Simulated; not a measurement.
# GaFe3: properties at the relaxed cell, part 2 of 2

The task, for GaFe3: relax it again with other functionals.

DFT PBE, scalar-relativistic, plane waves, PAW. Steps at another level of theory say so in their titles or inputs.

**5. Relaxing with PBE+D3(BJ)**

input.yaml reads:

```yaml
crystal:
  lattice:
    - [3.6555641575, 0.0, 0.0]
    - [0.0, 3.6555641575, 0.0]
    - [0.0, 0.0, 3.6555641575]
  atoms:
    - { symbol: Ga, position: [0.0, 0.0, 0.0], spin: -0.12 }
    - { symbol: Fe, position: [0.0, 0.5, 0.5], spin: 2.64 }
    - { symbol: Fe, position: [0.5, 0.0, 0.5], spin: 2.64 }
    - { symbol: Fe, position: [0.5, 0.5, 0.0], spin: 2.64 }
basis:
  ecutwfc: 420
kpoints:
  mp_grid: { grid: [12, 12, 12] }
hamiltonian:
  xc: pbe
  dispersion: d3bj
scf:
  occupations: { method: gaussian, width: 0.1 }
output:
  forces: true
  stress: true
  eigenvalues: true
  populations: true
magnetization:
  spin_polarized: true
relax:
  adjacent_minimum: "off"
  f_tol: 0.005
  max_steps: 50
  cell: { stress_tol: 0.05 }
```

Run with:

```sh
> dft run input.yaml --threads 1 --pin off --max-ram 2560MiB --backend cpu --events-out ev --progress --plain --runs-dir out
```

Log:

```text
Warning: RAYON_NUM_THREADS=1 ignored (pool sized by the plan → 1); use --threads N
Engine: dft, aarch64-unknown-linux-gnu
Pseudopotentials: kind: paw
Pseudopotential: Ga, paw, valence charge 13, recommended cutoff 420 eV (normal), Ga.paw
Pseudopotential: Fe, paw, valence charge 16, recommended cutoff 420 eV (normal), Fe.paw
Functional definition: PBE
  parameter kappa = 0.804
  parameter beta = 0.06672455060314922
  exchange = pbe_x(kappa = kappa, mu = beta*pi^2/3)
  correlation = pbe_c(beta = beta)
Crystal: 4 atoms, lattice volume = 48.850 Å³
Basis set: ecut = 420 eV, 949 PW (Γ), exchange–correlation on 50×50×50 points (8 copies of the dense FFT grid, shifted against one another)
Bands: 42, of which v1, the nominal top of the filled ones, is band 31 counted from 1 (30 counted from 0)
Symmetry: 48 space group operations
Space group: Pm-3m (ITA 221), of the structure as read, at distance tolerance 3.7e-5 Å
Magnetic group: BNS 221.92 (UNI 1594), of the structure as read, at distance tolerance 3.7e-5 Å
k-points: 84 of 1728
Non-local potential: Ga, projectors of the file, l = 0: 2, l = 1: 2, l = 2: 3, l = 3: 1
Non-local potential: Fe, projectors of the file, l = 0: 3, l = 1: 2, l = 2: 3, l = 3: 1
PAW form: soft (Blöchl's): semilocal exchange-correlation on the pseudo side does not see the compensation charge
PAW one-centre angular grid: Ga, 590 points (default); XC on 64 Gauss nodes
PAW one-centre angular grid: Fe, 590 points (default); XC on 64 Gauss nodes
Initial density: superposition of atomic densities (chi_scale 0.1, normalization cell)
Starting moments: Σ|m| = 8.04 μB on 4 of 4 sites
Initial wavefunctions: pseudopotential atomic-orbital guess
Functional: x = pbe(κ = 0.804, μ = 0.2195149727645171), c = pbe(β = 0.06672455060314922)
SCF iter   1: F=—  HF=-17223.522151 eV  |F-HF|=—  |Δ(HF+E_count)|=         —  Δρ=5.40e-2 (↑3.40e-2 ↓5.40e-2)  dr2=2.23e0  dr2_m=2.02e-1  M=7.072 μB ∫|m|=7.440 μB  β_m=0.30  ethr=3.10e-3  ⟨swp⟩=5.6  Hψ=23539  notcnv=0  defer=67
Mixer restart at iter 1: flushing history
preconditioner: auto → Kerker (q_TF=auto, 2.831 Å⁻¹)  [metal: Δε(μ)=0.011 eV  Ē_g=10.948 eV  σ=0.100 eV  W_gap=0.06  n_scr=18 (ndim 8)  ℏωp=32.3 eV  f_vac=0.000  D(μ)=1.30/eV (n_scr^D=6)]
spin=Collinear: Kerker preconditioning applied to the charge; magnetization (m = ρ↑ − ρ↓) channel mixes plain (no charge-response kernel on spin).
SCF iter   2: F=—  HF=-17224.090190 eV  |F-HF|=—  |Δ(HF+E_count)|=   5.68e-1  Δρ=3.12e-2 (↑1.40e-2 ↓3.12e-2)  dr2=6.42e-1  dr2_m=1.28e-1  M=7.105 μB ∫|m|=7.504 μB  β_m=0.42  ethr=3.10e-3  ⟨swp⟩=2.2  Hψ=10060  notcnv=0  defer=601
SCF iter   3: F=—  HF=-17225.752786 eV  |F-HF|=—  |Δ(HF+E_count)|=    1.66e0  Δρ=1.44e-2 (↑1.05e-2 ↓1.44e-2)  dr2=2.90e-1  dr2_m=2.94e-2  M=7.064 μB ∫|m|=7.518 μB  β_m=0.64  ethr=1.05e-3  ⟨swp⟩=2.2  Hψ=8398  notcnv=0  defer=605
SCF iter   4: F=—  HF=-17226.450518 eV  |F-HF|=—  |Δ(HF+E_count)|=         —  Δρ=6.85e-3 (↑6.85e-3 ↓6.23e-3)  dr2=1.26e-1  dr2_m=4.89e-4  M=6.993 μB ∫|m|=7.511 μB  β_m=0.64  ethr=4.76e-4  ⟨swp⟩=3.0  Hψ=11875  notcnv=0  defer=598
Mixer restart at iter 4: flushing history
SCF iter   5: F=—  HF=-17226.452622 eV  |F-HF|=—  |Δ(HF+E_count)|=   2.10e-3  Δρ=3.56e-3 (↑3.56e-3 ↓2.89e-3)  dr2=2.50e-2  dr2_m=3.64e-4  M=6.980 μB ∫|m|=7.501 μB  β_m=0.68  ethr=2.06e-4  ⟨swp⟩=2.2  Hψ=10260  notcnv=0  defer=588
SCF iter   6: F=—  HF=-17226.447078 eV  |F-HF|=—  |Δ(HF+E_count)|=   5.54e-3  Δρ=2.54e-3 (↑2.54e-3 ↓1.73e-3)  dr2=1.56e-2  dr2_m=1.29e-4  M=6.983 μB ∫|m|=7.515 μB  β_m=0.66  ethr=4.11e-5  ⟨swp⟩=3.0  Hψ=13638  notcnv=0  defer=583
SCF iter   7: F=—  HF=-17226.443304 eV  |F-HF|=—  |Δ(HF+E_count)|=   3.77e-3  Δρ=1.29e-3 (↑1.20e-3 ↓1.29e-3)  dr2=1.90e-3  dr2_m=6.90e-6  M=6.980 μB ∫|m|=7.516 μB  β_m=0.83  ethr=2.56e-5  ⟨swp⟩=2.0  Hψ=10536  notcnv=0  defer=583
SCF iter   8: F=—  HF=-17226.444433 eV  |F-HF|=—  |Δ(HF+E_count)|=   1.13e-3  Δρ=2.61e-4 (↑2.24e-4 ↓2.61e-4)  dr2=1.14e-4  dr2_m=4.76e-6  M=6.984 μB ∫|m|=7.521 μB  β_m=0.72  ethr=3.12e-6  ⟨swp⟩=2.0  Hψ=10238  notcnv=0  defer=581
SCF iter   9: F=—  HF=-17226.444345 eV  |F-HF|=—  |Δ(HF+E_count)|=   8.82e-5  Δρ=3.33e-4 (↑3.33e-4 ↓1.42e-4)  dr2=6.61e-5  dr2_m=4.91e-6  M=6.985 μB ∫|m|=7.523 μB  β_m=0.74  ethr=1.86e-7  ⟨swp⟩=2.6  Hψ=12165  notcnv=0  defer=581
SCF iter  10: F=—  HF=-17226.444339 eV  |F-HF|=—  |Δ(HF+E_count)|=   6.00e-6  Δρ=3.95e-5 (↑3.95e-5 ↓3.48e-5)  dr2=1.24e-6  dr2_m=2.25e-7  M=6.984 μB ∫|m|=7.523 μB  β_m=0.86  ethr=1.08e-7  ⟨swp⟩=2.0  Hψ=10226  notcnv=0  defer=581
SCF iter  11: F=—  HF=-17226.444340 eV  |F-HF|=—  |Δ(HF+E_count)|=   9.40e-7  Δρ=1.73e-5 (↑1.25e-5 ↓1.73e-5)  dr2=4.10e-7  dr2_m=4.71e-9  M=6.984 μB ∫|m|=7.523 μB  β_m=0.93  ethr=2.03e-9  ⟨swp⟩=2.7  Hψ=11279  notcnv=0  defer=581
SCF iter  12: F=—  HF=-17226.444340 eV  |F-HF|=—  |Δ(HF+E_count)|=   9.87e-9  Δρ=4.66e-6 (↑4.22e-6 ↓4.66e-6)  dr2=3.20e-8  dr2_m=9.62e-11  M=6.984 μB ∫|m|=7.523 μB  β_m=0.97  ethr=6.73e-10  ⟨swp⟩=2.0  Hψ=9232  notcnv=0  defer=581
SCF iter  13: F=-17226.444340 eV  HF=-17226.444340 eV  |F-HF|=5.54e-9  |Δ(HF+E_count)|=  1.67e-10  Δρ=2.14e-6 (↑1.86e-6 ↓2.14e-6)  dr2=6.71e-9  dr2_m=2.04e-11  M=6.984 μB ∫|m|=7.523 μB  ethr=5.24e-11  ⟨swp⟩=7.6  Hψ=28704  notcnv=0
SCF 1 converged in 13 iterations: F = -17226.444340 eV  dr2 = 6.71e-9
relax step   1: F+E_penalty+E_count = -17226.44433978 eV  Δ(F+E_penalty+E_count) = +0.000e0 eV  max|allowed force component| = 5.976e-29 eV/Å  Δτ_max = 0.0000 Å  P = -4.956 GPa  Ω = 48.850 Å³  (13 SCF iters, dr2 threshold 1.00e-7 eV, accepted)
[... 17 lines left out ...]
relax step   2: F+E_penalty+E_count = -17226.46498219 eV  Δ(F+E_penalty+E_count) = -2.064e-2 eV  max|allowed force component| = 1.302e-29 eV/Å  Δτ_max = 0.0000 Å  P = -1.552 GPa  Ω = 47.868 Å³  energy of the carried Pulay correction = +5.530e-4 eV  (9 SCF iters, dr2 threshold 4.00e-7 eV, accepted)
[... 12 lines left out ...]
relax step   3: F+E_penalty+E_count = -17226.46727252 eV  Δ(F+E_penalty+E_count) = -2.290e-3 eV  max|allowed force component| = 7.626e-29 eV/Å  Δτ_max = 0.0000 Å  P = +0.058 GPa  Ω = 47.434 Å³  energy of the carried Pulay correction = +8.014e-4 eV  (8 SCF iters, dr2 threshold 4.00e-7 eV, accepted)
[... 11 lines left out ...]
relax step   4: F+E_penalty+E_count = -17226.46726644 eV  Δ(F+E_penalty+E_count) = +6.081e-6 eV  max|allowed force component| = 3.303e-29 eV/Å  Δτ_max = 0.0000 Å  P = -0.002 GPa  Ω = 47.449 Å³  energy of the carried Pulay correction = +7.925e-4 eV  (7 SCF iters, dr2 threshold 8.45e-9 eV, accepted)
[... 12 lines left out ...]
relax step   5: F+E_penalty+E_count = -17226.46651278 eV  Δ(F+E_penalty+E_count) = +7.537e-4 eV  max|allowed force component| = 2.209e-29 eV/Å  Δτ_max = 0.0000 Å  P = +0.001 GPa  Ω = 47.449 Å³  stress off target by 9.30e-4 GPa  SCF on the basis re-selected at this cell (its energy is not comparable with the rows above)  (9 SCF iters)
basis re-selected at this cell: Δ(F+E_penalty+E_count) = +7.537e-4 eV, ΔP = +0.003 GPa vs the last step (what re-selecting the basis moved, of the pressure what is left beyond the Pulay correction that the steps carried, after the strain that the cell walked since its last selection, with what the two solves' SCF thresholds leave and, on support functions, any second-order correction that the steps lacked; it is no measure of the basis error at this ecutwfc). This SCF's stress stands 9.30e-4 GPa from its target on what of the cell is left free (relax.cell.stress_tol is 5.00e-2 GPa) and its largest allowed force component is 2.21e-29 eV/Å (relax.f_tol is 5.00e-3 eV/Å): within both
SCF converged after 9 iterations
Magnetization: 6.9042 μB (33.9521 up, 27.0479 down)
Absolute magnetization: 7.3982 μB (∫|ρ↑−ρ↓|, with the PAW one-centre terms)
Spin contamination: 0.1376 ħ² per cell (⟨S²⟩ above its minimum at these occupations)
Per-site moments (μB) at R_I (Å): [(-0.10054187440244286, 1.055972810808313), (2.360580154835565, 1.055972810808313), (2.3605801548355614, 1.055972810808313), (2.3605801548355623, 1.055972810808313)]
Free energy (F): -17226.466513 eV
Harris-Foulkes:  -17226.466513 eV  (|F-HF|=3.64e-12)
Internal energy: -17226.457216 eV  (E = F + TS)
E sigma→0 (E₀):  -17226.461865 eV
Entropy (-TS):   -0.009296 eV (-2.324 meV/atom)
Fermi energy:    17.556479 eV
--- Per-component energies (eV) ---
  E_band       = -621.404750
  E_kinetic    = 1170.278907
  E_local      = -7854.701558  (includes V_loc(G=0)·N_el)
  E_nonlocal   = 1082.276780
  E_hartree    = 3402.282678
  E_xc         = -424.413235
  E_vxc        = -515.661928  (∫ρ·V_xc dr)
  E_paw        = -6088.299710  (= ΣΔE_a)
  E_vpaw       = -1308.164600  (= ΣTr[D̂ρ^β])
  E_aug_tail   = 0.002490  (compensation charges beyond the density's cutoff)
  E_ewald      = -8512.379603
  E_disp       = -1.503965  (pairwise vdW)
  E_smearing   = -0.009296  (= −TS)
  E_closure    = -0.000000  (closes the sum)
  Σ components = -17226.466513   (vs F -17226.466513, Δ=0.00e0)
--- Forces (eV/Å), atoms counted from 1 ---
  atom   1  Ga    -0.00000000     0.00000000    -0.00000000
  atom   2  Fe    -0.00000000    -0.00000000     0.00000000
  atom   3  Fe    -0.00000000     0.00000000    -0.00000000
  atom   4  Fe    -0.00000000    -0.00000000    -0.00000000
  max |Σ_I F_I| component: 6.31e-29 eV/Å
--- Stress (GPa, compression-positive) ---
        0.000930       0.000000      -0.000000
       -0.000000       0.000930       0.000000
       -0.000000       0.000000       0.000930
  P = ⅓ Tr σ = 0.0009 GPa (0.009 kbar)
--- Band table (eV; the first three rows and the last of 168) ---
  k-point 0 ↑: bands = ["-70.6513", "-70.5903", "-70.5903", "-36.7914", "-36.7914", "-36.7914", "-36.6872", "-36.6872", "-36.6872", "-36.5163", "-36.5163", "-36.5163", "3.0136", "3.0136", "3.0610", "3.0610", "3.0610", "6.9605", "12.2043", "13.6011", "13.6011", "13.8251", "13.8251", "13.8251", "15.7326", "15.7326", "15.7326", "16.4050", "16.4050", "17.0543", "17.5449", "17.5449", "17.5449", "17.9709", "17.9709", "17.9709", "23.1783", "25.1498", "25.1498", "28.8021", "28.8021", "28.8021"]
[... 3 lines left out ...]
--- Relaxed structure (4 steps of the walk, 4 accepted, 1 SCFs on fresh bases) ---
  F+E_penalty+E_count = -17226.46651278 eV   max|allowed force component| = 2.209e-29 eV/Å   (the final SCF, on the basis selected at the relaxed cell)
  cell:  # Å, volume = 47.4495 Å³
    - [3.6202935043451014, 8.024708101613486e-36, -3.5308715647099323e-34]
    - [8.024708101613486e-36, 3.6202935043451014, 1.1234591342258874e-34]
    - [-3.5308715647099323e-34, 1.1234591342258874e-34, 3.6202935043451014]
  atoms:
    - { symbol: Ga, position: [-5.145008751236371e-38, 3.855791163239132e-47, -4.287507297521913e-39] }
    - { symbol: Fe, position: [1.2005020442745878e-37, 0.5, 0.5] }
    - { symbol: Fe, position: [0.5, -3.4300058527792175e-38, 0.5] }
    - { symbol: Fe, position: [0.5, 0.5, -4.28750729950645e-39] }
--- Löwdin populations: 4 sites ---
  site symbol       q [e]    m [muB]
     0     Ga     13.9211    -0.2762
     1     Fe     15.5345     2.4108
     2     Fe     15.5345     2.4108
     3     Fe     15.5345     2.4108
  spilling = 0.007795 (of n_electrons = 61.000000)
```

Run time: 2.3 min. Hardware: 1 thread of Arm Neoverse V1, shared host; peak memory 0.54 GiB.

Step by step:

| step | energy from step 1 (eV/cell) | largest force component (eV/Å) | pressure (GPa) | volume (Å³) |
| --- | --- | --- | --- | --- |
| 1 | 0.0000 | 0.0000 | -4.96 | 48.85 |
| 2 | -0.0206 | 0.0000 | -1.55 | 47.87 |
| 3 | -0.0229 | 0.0000 | 0.06 | 47.43 |
| 4 | -0.0229 | 0.0000 | 0.00 | 47.45 |
| 5 | -0.0222 | 0.0000 | 0.00 | 47.45 |

Step 1 is the start. Step 5 repeats the geometry before it on a plane-wave basis chosen anew for that cell, so its energy need not be comparable with the rows above.

|  | before | after | change |
| --- | --- | --- | --- |
| a (Å) | 3.656 | 3.620 | -1.0 % |
| b (Å) | 3.656 | 3.620 | -1.0 % |
| c (Å) | 3.656 | 3.620 | -1.0 % |
| volume (Å³/atom) | 12.21 | 11.86 | -2.9 % |
| shortest distance (Å) | 2.585 | 2.560 | -1.0 % |
| space group (0.01 Å) | Pm-3m | Pm-3m | same |

The run keeps the 48 symmetry operations of the start, so it could not have lowered the symmetry.

Site by site:

| atom | moment in the atom's sphere (μB) | Löwdin electrons |
| --- | --- | --- |
| Ga1 | -0.10 | 13.92 |
| Fe2 | 2.36 | 15.53 |
| Fe3 | 2.36 | 15.53 |
| Fe4 | 2.36 | 15.53 |

The Löwdin counts miss 0.48 of the 61 electrons, which the atomic orbitals do not span, so they are no charges.

**6. Relaxed cells side by side**

Lengths are those of the vectors of the cell that was run.

| functional | a (Å) | b (Å) | c (Å) | volume (Å³/atom) | against the listed cell | gap on the mesh (eV) |
| --- | --- | --- | --- | --- | --- | --- |
| PBE | 3.656 | 3.656 | 3.656 | 12.21 | -3.6 % | 0.00 |
| PBEsol | 3.598 | 3.598 | 3.598 | 11.65 | -8.1 % | 0.00 |
| PBE+D3(BJ) | 3.620 | 3.620 | 3.620 | 11.86 | -6.4 % | 0.00 |

**7. Results**

What follows sums up all 2 parts.

```
                                                                            quantity                      value
step 3, run with symmetry.detect false, preconditioner local_kerker (against step 2)  out of time, 3 SCF cycles
```

In words: The volumes rise in the order PBEsol, PBE+D3(BJ), PBE, over 4.9 %. PBE comes nearest to the reported cell (-3.6 %).
